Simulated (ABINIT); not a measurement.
# PmS (P1) in ABINIT: single point with LDA

Aim: the single point of PmS with LDA.

Program: ABINIT 10.8.3 (patched build). These are calculated values, not measurements. Logs are shortened: lines on timing, memory, paths and dates and some standing lists are left out, and cuts for length are marked. The log counts tension as positive stress, the text compression.

### 1 The cell of the first run

The typed cell holds 2 atoms: a = 4.028 Å, b = 4.028 Å, c = 4.028 Å, α = 60.00°, β = 60.00°, γ = 60.00°.

The cell comes from a database or a generator and needn't be the stable form of this composition.

### 2 Single point, LDA, collinear spin, ferromagnetic start (atoms moved at random)

run.abi reads:

```
pp_dirpath "./"
pseudos "Pm.LDA_PW-JTH.xml, S.LDA_PW-JTH.xml"

acell 3*1.0
rprim
     0.0000000000     5.3828400827     5.3828400827
     5.3828400827     0.0000000000     5.3828400827
     5.3828400827     5.3828400827     0.0000000000
ntypat 2
znucl 61 16
natom 2
typat 1 2
xred
     0.0067810000     0.0047030000     0.0087060000
     0.5054720000     0.4919790000     0.5146570000
chkprim 0
chksymtnons 0
tolsym 1.0e-6

ecut 15.0
pawecutdg 30.0

kptopt 1
ngkpt 6 6 6
nshiftk 1
shiftk 0.0 0.0 0.0

ixc 7

nband 19
occopt 3
tsmear 0.05 eV

nsppol 2
spinat
     0.0000000000     0.0000000000     4.0000000000
     0.0000000000     0.0000000000     0.0000000000

nstep 100
tolvrs 1.0e-9

iomode 3
prtwf 0
prtden 0
prteig 0
prtebands 0
enunit 2
```

Potentials or basis: JTH PAW LDA v2.0.

Started as:

```console
$ abinit run.abi > log 2>&1
```

run.abo:

```text
.Version 10.8.3 of ABINIT
 Symmetries : space group P1 (#  1); Bravais aP (primitive triclinic)
================================================================================
 Values of the parameters that define the memory need of the present run
     intxc =       0    ionmov =       0      iscf =      17    lmnmax =      32
     lnmax =       8     mgfft =      30  mpssoang =       4    mqgrid =    3001
     natom =       2  nloc_mem =       2    nspden =       2   nspinor =       1
    nsppol =       2      nsym =       1    n1xccc =       1    ntypat =       2
    occopt =       3   xclevel =       1
       mpw =         881          nfft =       27000          nkpt =         112
 PAW method is used; the additional fine FFT grid is defined by:
   mgfftf=        40    nfftf =     64000
================================================================================
================================================================================

--------------------------------------------------------------------------------
------------- Echo of variables that govern the present computation ------------
--------------------------------------------------------------------------------
 -outvars: echo values of preprocessed input variables --------
            acell      1.0000000000E+00  1.0000000000E+00  1.0000000000E+00 Bohr
              amu      1.47910000E+02  3.20660000E+01
          chkprim           0
      chksymtnons           0
             ecut      1.50000000E+01 Hartree
           enunit           2
                       outvar_i_n : Printing only first  50 k-points.
              ixc           7
                       outvar_i_n : Printing only first  50 k-points.
         kptrlatt        6    0    0      0    6    0      0    0    6
          kptrlen      4.56749127E+01
            natom           2
            nband          19
            ngfft          30      30      30
          ngfftdg          40      40      40
             nkpt         112
           nspden           2
           nsppol           2
            nstep         100
             nsym           1
           ntypat           2
                       prtocc : prtvol=0, do not print more k-points.
                       1.000000  1.000000  1.000000  1.000000  1.000000  1.000000
                       1.000000  1.000000  1.000000  1.000000  1.000000  0.000000
                       0.000000  0.000000  0.000000  0.000000  0.000000  0.000000
                       0.000000
                       1.000000  1.000000  1.000000  1.000000  1.000000  1.000000
                       1.000000  1.000000  1.000000  1.000000  1.000000  0.000000
                       0.000000  0.000000  0.000000  0.000000  0.000000  0.000000
                       0.000000
                       1.000000  1.000000  1.000000  1.000000  1.000000  1.000000
                       1.000000  1.000000  1.000000  1.000000  1.000000  0.000000
                       0.000000  0.000000  0.000000  0.000000  0.000000  0.000000
                       0.000000
                       1.000000  1.000000  1.000000  1.000000  1.000000  1.000000
                       1.000000  1.000000  1.000000  1.000000  1.000000  0.000000
                       0.000000  0.000000  0.000000  0.000000  0.000000  0.000000
                       0.000000
                       1.000000  1.000000  1.000000  1.000000  1.000000  1.000000
[... 168 lines left out ...]
                       1.000000  1.000000  1.000000  1.000000  1.000000  0.000000
                       0.000000  0.000000  0.000000  0.000000  0.000000  0.000000
                       0.000000
                       1.000000  1.000000  1.000000  1.000000  1.000000  1.000000
                       1.000000  1.000000  1.000000  1.000000  1.000000  0.000000
                       0.000000  0.000000  0.000000  0.000000  0.000000  0.000000
                       0.000000
                       1.000000  1.000000  1.000000  1.000000  1.000000  1.000000
                       1.000000  1.000000  1.000000  1.000000  1.000000  0.000000
                       0.000000  0.000000  0.000000  0.000000  0.000000  0.000000
                       0.000000
                       1.000000  1.000000  1.000000  1.000000  1.000000  1.000000
                       1.000000  1.000000  1.000000  1.000000  1.000000  0.000000
                       0.000000  0.000000  0.000000  0.000000  0.000000  0.000000
                       0.000000
                       prtocc : prtvol=0, do not print more k-points.
           occopt           3
        pawecutdg      3.00000000E+01 Hartree
           prtden           0
        prtebands           0
           prteig           0
            prtwf           0
            rprim      0.0000000000E+00  5.3828400827E+00  5.3828400827E+00
                       5.3828400827E+00  0.0000000000E+00  5.3828400827E+00
                       5.3828400827E+00  5.3828400827E+00  0.0000000000E+00
[... 171 lines left out ...]
  Sum:                10.220060     5.826850     16.046909     4.393210
 Total magnetization (from the atomic spheres):                4.393210
 Total magnetization (exact up - dn):                          4.699955

================================================================================

 ----iterations are completed or convergence reached----

 Mean square residual over all n,k,spin=   60.867E-09; max=  53.593E-06
 reduced coordinates (array xred) for    2 atoms
       0.006781000000      0.004703000000      0.008706000000
       0.505472000000      0.491979000000      0.514657000000
 rms dE/dt=  2.2607E-02; max dE/dt=  3.5556E-02; dE/dt below (all hartree)
    1       0.016121766716      0.035555897847      0.003648033260
    2      -0.017222429963     -0.034935071735     -0.003443022103

 cartesian coordinates (angstrom) at end:
    1      0.03819521870358     0.04411435245450     0.03271190182653
    2      2.86737878849288     2.90581327920564     2.84121553367951

 cartesian forces (hartree/bohr) at end:
    1     -0.00205457656116     0.00139590425683    -0.00449317225721
    2      0.00205457656116    -0.00139590425683     0.00449317225721
 frms,max,avg= 2.9641430E-03 4.4931723E-03  -8.947E-05  7.043E-05  3.181E-05 h/b

 cartesian forces (eV/Angstrom) at end:
    1     -0.10565057463471     0.07178028293368    -0.23104820714991
    2      0.10565057463471    -0.07178028293368     0.23104820714991
 frms,max,avg= 1.5242236E-01 2.3104821E-01  -4.601E-03  3.622E-03  1.636E-03 e/A
 length scales=  1.000000000000  1.000000000000  1.000000000000 bohr
              =  0.529177210544  0.529177210544  0.529177210544 angstroms
 Fermi (or HOMO) energy (hartree) =   0.22337   Average Vxc (hartree)=  -0.39195
 Magnetization (Bohr magneton)=  4.69995775E+00
 Total spin up =  1.28499789E+01   Total spin down =  8.15002112E+00
 Eigenvalues (hartree) for nkpt= 112  k points, SPIN UP:
 kpt#   1, nband= 19, wtk=  0.00463, kpt=  0.0000  0.0000  0.0000 (reduced coord)
  -1.19896   -0.47384   -0.47378   -0.47377   -0.28258    0.11700    0.11703    0.11703
   0.21687    0.22112    0.22113    0.22115    0.24216    0.24273    0.24417    0.24686
   0.24876    0.24956    0.28399
      occupation numbers for kpt#   1
   1.00000    1.00000    1.00000    1.00000    1.00000    1.00000    1.00000    1.00000
   0.97170    0.77270    0.77160    0.76960    0.00004    0.00003    0.00001    0.00000
   0.00000    0.00000    0.00000
 prteigrs : prtvol=0 or 1, do not print more k-points.

 Eigenvalues (hartree) for nkpt= 112  k points, SPIN DOWN:
 kpt#   1, nband= 19, wtk=  0.00463, kpt=  0.0000  0.0000  0.0000 (reduced coord)
  -1.12755   -0.41827   -0.41820   -0.41819   -0.28054    0.12526    0.12529    0.12532
   0.26732    0.26750    0.26768    0.30085    0.30377    0.30527    0.30541    0.33602
   0.33603    0.33605    0.34237
      occupation numbers for kpt#   1
   1.00000    1.00000    1.00000    1.00000    1.00000    1.00000    1.00000    1.00000
   0.00000    0.00000    0.00000    0.00000    0.00000    0.00000    0.00000    0.00000
   0.00000    0.00000    0.00000
 prteigrs : prtvol=0 or 1, do not print more k-points.

 Fermi (or HOMO) energy (eV) =   6.07811   Average Vxc (eV)= -10.66539
 Eigenvalues (   eV  ) for nkpt= 112  k points, SPIN UP:
 kpt#   1, nband= 19, wtk=  0.00463, kpt=  0.0000  0.0000  0.0000 (reduced coord)
 -32.62531  -12.89375  -12.89212  -12.89185   -7.68942    3.18375    3.18443    3.18455
   5.90130    6.01693    6.01724    6.01781    6.58947    6.60492    6.64418    6.71742
   6.76910    6.79084    7.72764
 prteigrs : prtvol=0 or 1, do not print more k-points.

 Eigenvalues (   eV  ) for nkpt= 112  k points, SPIN DOWN:
 kpt#   1, nband= 19, wtk=  0.00463, kpt=  0.0000  0.0000  0.0000 (reduced coord)
 -30.68208  -11.38179  -11.37973  -11.37940   -7.63384    3.40854    3.40922    3.41019
   7.27415    7.27901    7.28401    8.18656    8.26611    8.30688    8.31066    9.14352
   9.14373    9.14427    9.31642
 prteigrs : prtvol=0 or 1, do not print more k-points.

--- !EnergyTerms
iteration_state     : {dtset: 1, }
comment             : Components of total free energy in Hartree
kinetic             :  1.57682704052256E+01
hartree             :  1.58122917256298E+01
xc                  : -9.57206463266560E+00
Ewald energy        : -6.46824559420850E+01
psp_core            :  4.67307855492281E+00
local_psp           : -4.10488704196802E+01
PAW spherical_terms : -8.19922714811881E-01
internal            : -7.98696730234644E+01
'-kT*entropy'       : -3.76873811449284E-03
total_energy        : -7.98734417615789E+01
total_energy_eV     : -2.17346707457019E+03
...

--- !EnergyTermsDC
iteration_state     : {dtset: 1, }
comment             : '"Double-counting" decomposition of free energy'
band_energy         : -4.02700676424914E+00
Ewald energy        : -6.46824559420850E+01
psp_core            :  4.67307855492281E+00
xc_dc               : -1.38873828900568E+01
PAW spherical_terms : -1.94590891203860E+00
internal            : -7.98696759535067E+01
'-kT*entropy'       : -3.76873811449284E-03
total_energy_dc     : -7.98734446916212E+01
total_energy_dc_eV  : -2.17346715430071E+03
...

--- !EnergyTermsWithPAWCore
iteration_state     : {dtset: 1, }
comment             : 'Components of total free energy, including PAW core contributions'
Total energy        : -1.04119510397355E+04
Total energy DC     : -1.04119510426655E+04
Total energy (eV)   : -2.83323621316486E+05
Total energy DC (eV): -2.83323621396216E+05
...

 Cartesian components of stress tensor (hartree/bohr^3)
  sigma(1 1)=  1.22514503E-04  sigma(3 2)= -3.99649020E-07
  sigma(2 2)=  1.23220224E-04  sigma(3 1)=  5.66543005E-07
  sigma(3 3)=  1.18370270E-04  sigma(2 1)= -2.89743141E-07

-Cartesian components of stress tensor (GPa)         [Pressure= -3.5708E+00 GPa]
- sigma(1 1)=  3.60450111E+00  sigma(3 2)= -1.17580801E-02
- sigma(2 2)=  3.62526416E+00  sigma(3 1)=  1.66682707E-02
- sigma(3 3)=  3.48257358E+00  sigma(2 1)= -8.52453751E-03

== END DATASET(S) ==============================================================
================================================================================

 -outvars: echo values of variables after computation  --------
            acell      1.0000000000E+00  1.0000000000E+00  1.0000000000E+00 Bohr
           etotal     -7.9873444692E+01
            fcart     -2.0545765612E-03  1.3959042568E-03 -4.4931722572E-03
                       2.0545765612E-03 -1.3959042568E-03  4.4931722572E-03
            rprim      0.0000000000E+00  5.3828400827E+00  5.3828400827E+00
                       5.3828400827E+00  0.0000000000E+00  5.3828400827E+00
                       5.3828400827E+00  5.3828400827E+00  0.0000000000E+00
           strten      1.2251450258E-04  1.2322022439E-04  1.1837027016E-04
                      -3.9964901982E-07  5.6654300475E-07 -2.8974314069E-07
           xangst      3.8195218704E-02  4.4114352455E-02  3.2711901827E-02
                       2.8673787885E+00  2.9058132792E+00  2.8412155337E+00
             xred      6.7810000000E-03  4.7030000000E-03  8.7060000000E-03
                       5.0547200000E-01  4.9197900000E-01  5.1465700000E-01
 Calculation completed.
```

It took 5.9 min on 1 thread of Arm Neoverse V2, shared host; peak memory 0.2 GiB.

What came out:

```
Free energy                                           : -2173.4672 eV
Largest force                                         : 0.264 eV/Å
Band gap on the k mesh                                : none (metal or under the smearing width)
Net moment                                            : 4.70 μB per cell
Site moments                                          : Pm +4.44; S -0.05 μB
Valence electrons inside the program's atomic spheres : Pm 12.44; S 3.61
```

Forces on the atoms (eV/Å):
```
Pm  -0.106  0.072 -0.231
S    0.106 -0.072  0.231
```

Caveat: the cutoff is too short for stress, so the log's stress isn't used; the magnetic or orbital state may not be the lowest; spin-orbit coupling is left out, which moves the levels of the heavy elements; without U or exact exchange the f levels are misplaced, which can close gaps and shift moments and volumes. The state reached can hang on the start; a lower one may exist.
